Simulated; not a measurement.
# TiAl: a line through an energy map, part 2 of 2

How does the energy of TiAl (P-6m2, No. 187; 2 atoms in the cell) vary with equal normal strain along x, y and z, at amplitude of mode 4 (184 cm⁻¹) = −0.08 Å?

DFT LDA, scalar-relativistic, plane waves, PAW. The steps go on from the part before.

### 9 The run at (−0.08 Å, 0.83 %)

File input.yaml:

```yaml
crystal:
  lattice:
    - [2.8352488416, 0.0, 0.0]
    - [-1.4176244208, 2.4553975229, 0.0]
    - [0.0, 0.0, 4.6289922424]
  atoms:
    - { symbol: Ti, position: [0.0160368502, 0.0, 0.0] }
    - { symbol: Al, position: [0.3048829205, 0.6666666667, 0.5] }
basis:
  ecutwfc: 520.0
kpoints:
  mp_grid: { grid: [18, 18, 10] }
hamiltonian:
  xc: lda
scf:
  occupations: { method: gaussian, width: 0.15 }
output:
  forces: true
  stress: true
  eigenvalues: true
  write_density: true
  write_potential: true
  elf: true
  volumetric_format: npy
```

Command:

```sh
$ dft run input.yaml --threads 1 --pin off --max-ram 2048MiB --backend cpu --events-out ev --progress --plain --runs-dir out
```

What it wrote, shortened:

```text
[...]
SCF converged after 6 iterations
Free energy (F): -2963.681151 eV
[...]
E sigma→0 (E₀):  -2963.667455 eV
Entropy (-TS):   -0.027392 eV (-13.696 meV/atom)
Fermi energy:    10.629722 eV
[...]
--- Forces (eV/Å), atoms counted from 1 ---
  atom   1  Ti    -0.25149018     0.03959189     0.00000000
  atom   2  Al     0.25150350    -0.03959550     0.00000000
[...]
--- Stress (GPa, compression-positive) ---
       -2.636689      -1.908748       0.000000
       -1.908748      -2.477431       0.000000
        0.000000       0.000000      -2.770667
  P = ⅓ Tr σ = -2.6283 GPa (-26.283 kbar)
--- Band table (eV; the first three rows and the last of 984) ---
  k-point 0: bands = ["-45.2205", "-21.8643", "-21.4031", "-21.3948", "1.5776", "8.3038", "8.8399", "11.9075", "11.9211", "13.4330", "13.4841", "14.6455"]
[...]
```

It took 26 s on 1 thread of Intel Xeon 6975P-C (Granite Rapids), shared host; peak memory 0.92 GiB.

Density in a lattice plane of the grid's cell (edges 2.84 and 4.63 Å, at 0.000 of the third edge), which holds Ti.

Ten even steps from '0' (0.18 e/Å³) to '9' (10.19 e/Å³):
```
98631000000257
55310000000024
21100000000001
00000000000000
00000000000000
00000000000000
00000000000000
00000000000000
00000000000000
00000000000000
00000000000000
00000000000000
00000000000000
00000000000000
00000000000000
00000000000000
21100000000001
55310000000024
98631000000257
99741000000269
```
Columns run along the first of these edges and rows up along the second, over one cell in 14 and 20 even steps from the bottom left corner. Atoms in the plane (fractional): Ti at (0.02, 0.00).

ELF in the same plane.

Ten even steps from ' ' (0.00) to '@' (0.69):
```
::--##%%++::::----::==##%%++
%%%%%%**--::--==--::::++%%%%
%%%%**--..::==++==::..::++##
==--::..::--++##**==::....--
..::::::==**##%%%%**==::::..
====++**##%%%%@@%%##**++====
######%%%%%%%%%%%%%%%%######
%%%%@@@@%%%%######%%%%%%%%%%
@@@@@@@@%%##**++**##%%%%@@@@
@@@@@@@@%%**++++++##%%@@@@@@
@@@@@@@@%%##**++**##%%%%@@@@
%%%%@@@@%%%%######%%%%%%%%%%
######%%%%%%%%%%%%%%%%######
====++**##%%%%@@%%##**++====
..::::::==**##%%%%**==::::..
==--::..::--++##**==::....--
%%%%**--..::==++==::..::++##
%%%%%%**--::--==--::::++%%%%
::--##%%++::::----::==##%%++
    ++@@**--::----::++%%%%::
```
Columns run along the first of these edges and rows up along the second, over one cell in 14 and 20 even steps from the bottom left corner. Atoms in the plane (fractional): Ti at (0.02, 0.00).

Both are smooth fields of the valence electrons: close to the nuclei they are not physical.

The highest ELF values outside the cores: 0.83 beside Al, off the lines to its neighbours, 1.2 Å from Al; 0.67 on the Al–Al line, 1.2 Å from Al; 0.53 between the atoms, 1.6 Å from Ti.

On the map this point reads 23 meV.

### 10 Grid point (−0.08 Å, 1.67 %)

input.yaml: that of step 9 with these lines changed.

```diff
@@ -2,5 +2,5 @@
   lattice:
-    - [2.8352488416, 0.0, 0.0]
-    - [-1.4176244208, 2.4553975229, 0.0]
-    - [0.0, 0.0, 4.6289922424]
+    - [2.8588688855, 0.0, 0.0]
+    - [-1.4294344427, 2.475853081, 0.0]
+    - [0.0, 0.0, 4.6675557006]
   atoms:
```

Command:

```sh
$ dft run input.yaml --threads 1 --pin off --max-ram 2048MiB --backend cpu --events-out ev --progress --plain --runs-dir out
```

What it wrote, shortened:

```text
Warning: RAYON_NUM_THREADS=1 ignored (pool sized by the plan → 1); use --threads N
[...]
[... 4 set-up lines as earlier in the session ...]
[...]
Crystal: 2 atoms, lattice volume = 33.038 Å³
Basis set: ecut = 520 eV, 893 PW (Γ)
Bands: 12, of which v1, the nominal top of the filled ones, is band 8 counted from 1 (7 counted from 0)
[... 2 set-up lines as earlier in the session ...]
k-points: 984 of 3240 (time reversal used)
[...]
SCF iter   1: F=—  HF=-2963.664361 eV  |F-HF|=—  |Δ(HF+E_count)|=         —  Δρ=6.87e-3  dr2=1.50e-2  ethr=1.77e-3  ⟨swp⟩=5.0  Hψ=59831  notcnv=0
[...]
SCF iter   6: F=-2963.661243 eV  HF=-2963.661243 eV  |F-HF|=1.16e-9  |Δ(HF+E_count)|=  4.57e-10  Δρ=3.55e-6  dr2=2.83e-9  ethr=6.67e-10  ⟨swp⟩=7.2  Hψ=61583  notcnv=0
[...]
SCF converged after 6 iterations
Free energy (F): -2963.661243 eV
[...]
E sigma→0 (E₀):  -2963.647273 eV
Entropy (-TS):   -0.027939 eV (-13.970 meV/atom)
Fermi energy:    10.305139 eV
[...]
--- Forces (eV/Å), atoms counted from 1 ---
  atom   1  Ti    -0.23820060     0.03762071     0.00000000
  atom   2  Al     0.23821223    -0.03762432     0.00000000
[...]
--- Stress (GPa, compression-positive) ---
       -5.018009      -1.714418      -0.000000
       -1.714418      -4.878847      -0.000000
       -0.000000      -0.000000      -5.625521
  P = ⅓ Tr σ = -5.1741 GPa (-51.741 kbar)
--- Band table (eV; the first three rows and the last of 984) ---
  k-point 0: bands = ["-45.6001", "-22.2376", "-21.8059", "-21.7974", "1.3739", "8.0060", "8.5285", "11.5530", "11.5663", "13.0252", "13.0739", "14.1956"]
[...]
```

Wall time 26 s (1 thread of Intel Xeon 6975P-C (Granite Rapids), shared host); peak memory 0.93 GiB.

That is 43 meV from the zero.

### 11 The run at (−0.08 Å, 2.50 %)

File input.yaml:

```yaml
crystal:
  lattice:
    - [2.8822077384, 0.0, 0.0]
    - [-1.4411038692, 2.4960651205, 0.0]
    - [0.0, 0.0, 4.7056600699]
  atoms:
    - { symbol: Ti, position: [0.0160368502, 0.0, 0.0] }
    - { symbol: Al, position: [0.3048829205, 0.6666666667, 0.5] }
basis:
  ecutwfc: 520.0
kpoints:
  mp_grid: { grid: [18, 18, 10] }
hamiltonian:
  xc: lda
scf:
  occupations: { method: gaussian, width: 0.15 }
output:
  forces: true
  stress: true
  eigenvalues: true
```

Command:

```sh
$ dft run input.yaml --threads 1 --pin off --max-ram 2048MiB --backend cpu --events-out ev --progress --plain --runs-dir out
```

What it wrote, shortened:

```text
[...]
SCF converged after 6 iterations
Free energy (F): -2963.629035 eV
[...]
E sigma→0 (E₀):  -2963.614779 eV
Entropy (-TS):   -0.028510 eV (-14.255 meV/atom)
Fermi energy:    9.994185 eV
[...]
--- Forces (eV/Å), atoms counted from 1 ---
  atom   1  Ti    -0.22527569     0.03571166     0.00000000
  atom   2  Al     0.22528797    -0.03571273    -0.00000000
[...]
--- Stress (GPa, compression-positive) ---
       -7.135103      -1.537228       0.000000
       -1.537228      -7.014441       0.000000
        0.000000       0.000000      -8.141434
  P = ⅓ Tr σ = -7.4303 GPa (-74.303 kbar)
--- Band table (eV; the first three rows and the last of 984) ---
  k-point 0: bands = ["-45.9654", "-22.5969", "-22.1922", "-22.1835", "1.1799", "7.7208", "8.2320", "11.2123", "11.2251", "12.6337", "12.6802", "13.7635"]
[...]
```

Wall time 19 s (1 thread of Intel Xeon 6975P-C (Granite Rapids), shared host); peak memory 0.96 GiB.

That is 75 meV from the zero.

### 12 Changing settings: xc r2scan, scf.algorithm density_mixing

input.yaml: that of step 11 with these lines changed.

```diff
@@ -13,8 +13,9 @@
 hamiltonian:
-  xc: lda
+  xc: r2scan
 scf:
   occupations: { method: gaussian, width: 0.15 }
+  algorithm: density_mixing
 output:
   forces: true
+  eigenvalues: true
   stress: true
-  eigenvalues: true
```

Command:

```sh
$ dft run input.yaml --threads 1 --pin off --max-ram 2048MiB --backend cpu --events-out ev --progress --plain --runs-dir out
```

What it wrote, shortened:

```text
Warning: RAYON_NUM_THREADS=1 ignored (pool sized by the plan → 1); use --threads N
[...]
[... 1 set-up line as earlier in the session ...]
Pseudopotential: Ti, paw, valence charge 12, recommended cutoff 500 eV (meta_gga), Ti.paw
Pseudopotential: Al, paw, valence charge 3, recommended cutoff 500 eV (meta_gga), Al.paw
Functional definition: r2SCAN
[...]
Crystal: 2 atoms, lattice volume = 33.853 Å³
Basis set: ecut = 520 eV, 941 PW (Γ), exchange–correlation on 96×96×144 points (64 copies of the dense FFT grid, shifted against one another)
Bands: 12, of which v1, the nominal top of the filled ones, is band 8 counted from 1 (7 counted from 0)
[... 2 set-up lines as earlier in the session ...]
k-points: 984 of 3240 (time reversal used)
[...]
SCF iter   1: F=—  HF=-3045.309691 eV  |F-HF|=—  |Δ(HF+E_count)|=         —  Δρ=1.75e-2  dr2=1.50e-1  dr2_τ=1.34e-2  ethr=1.77e-3  ⟨swp⟩=5.0  Hψ=59547  notcnv=0
[...]
SCF iter   7: F=-3045.317156 eV  HF=-3045.317156 eV  |F-HF|=8.00e-9  |Δ(HF+E_count)|=   3.05e-8  Δρ=4.50e-6  dr2=1.24e-8  dr2_τ=2.81e-10  ethr=6.67e-10  ⟨swp⟩=4.4  Hψ=33835  notcnv=0
[...]
SCF converged after 7 iterations
Free energy (F): -3045.317156 eV
[...]
E sigma→0 (E₀):  -3045.304350 eV
Entropy (-TS):   -0.025612 eV (-12.806 meV/atom)
Fermi energy:    10.214874 eV
[...]
--- Forces (eV/Å), atoms counted from 1 ---
  atom   1  Ti    -0.25725631     0.04169827     0.00000000
  atom   2  Al     0.25727341    -0.04170418    -0.00000000
[...]
--- Stress (GPa, compression-positive) ---
       -2.185862      -1.950563       0.000000
       -1.950563      -2.044240       0.000000
        0.000000       0.000000      -3.820937
  P = ⅓ Tr σ = -2.6837 GPa (-26.837 kbar)
--- Band table (eV; the first three rows and the last of 984) ---
  k-point 0: bands = ["-48.7059", "-23.9637", "-23.5555", "-23.5477", "0.8333", "7.7962", "8.1311", "11.6159", "11.6302", "13.1839", "13.2555", "14.3320"]
[...]
```

Wall time 33 s (1 thread of Intel Xeon 6975P-C (Granite Rapids), shared host); peak memory 1 GiB.

```tsv
run	ending	energy change	pressure (GPa)	gap (eV)	force (eV/Å)	cycles	time
step 11	converged	-	-7.4	0.00	0.23	6	19 s
variant	converged	not comparable	-2.7	0.00	0.26	7	33 s
```

A change of functional puts the total energy on another scale; the pressure goes from -7.4 to -2.7 GPa and the largest force goes from 0.23 to 0.26 eV/Å. At this fixed cell a higher pressure means that this functional prefers a larger volume than the reference. Cost: 7 SCF cycles against 6, 33 s against 19 s.

### 13 The line in numbers

What follows sums up all 2 parts.

```
equal normal strain along x, y and z (%)  step  energy (meV)  slope (meV per %)  pressure (GPa)  largest force on an atom (eV/Å)
                                   −2.50     3            89                −59            10.5                            0.309
                                   −1.67     6            49                −38             6.7                            0.296
                                   −0.83     7            25                −19             3.3                            0.282
                                    0.00     8            17                 −1             0.2                            0.268
                                    0.83     9            23                 16            −2.6                            0.255
                                    1.67    10            43                 31            −5.2                            0.241
                                    2.50    11            75                 46            −7.4                            0.228
```

Energies count from the relaxed high-symmetry cell. Slopes come from the forces (and the stress, where the cell changes), not from differences of energies.

```tsv
run	outcome
step 4, run with mp_grid.grid [1, 1, 1] (against step 3)	converged, 7 SCF cycles; not a sound result
step 12, run with xc r2scan, scf.algorithm density_mixing (against step 11)	converged; the pressure goes from -7.4 to -2.7 GPa; the largest force goes from 0.23 to 0.26 eV/Å
```

**Reading.** The lowest point of the line is at 0.00 %, 17 meV from the zero. A fit to energies and slopes at the lowest point and its two neighbours puts the minimum at 0.046 %, with a curvature of about 21 meV per %². The highest point computed, at −2.50 %, lies 72 meV above the lowest. This is one cut through a surface in two coordinates; the map's lowest point lies off it.
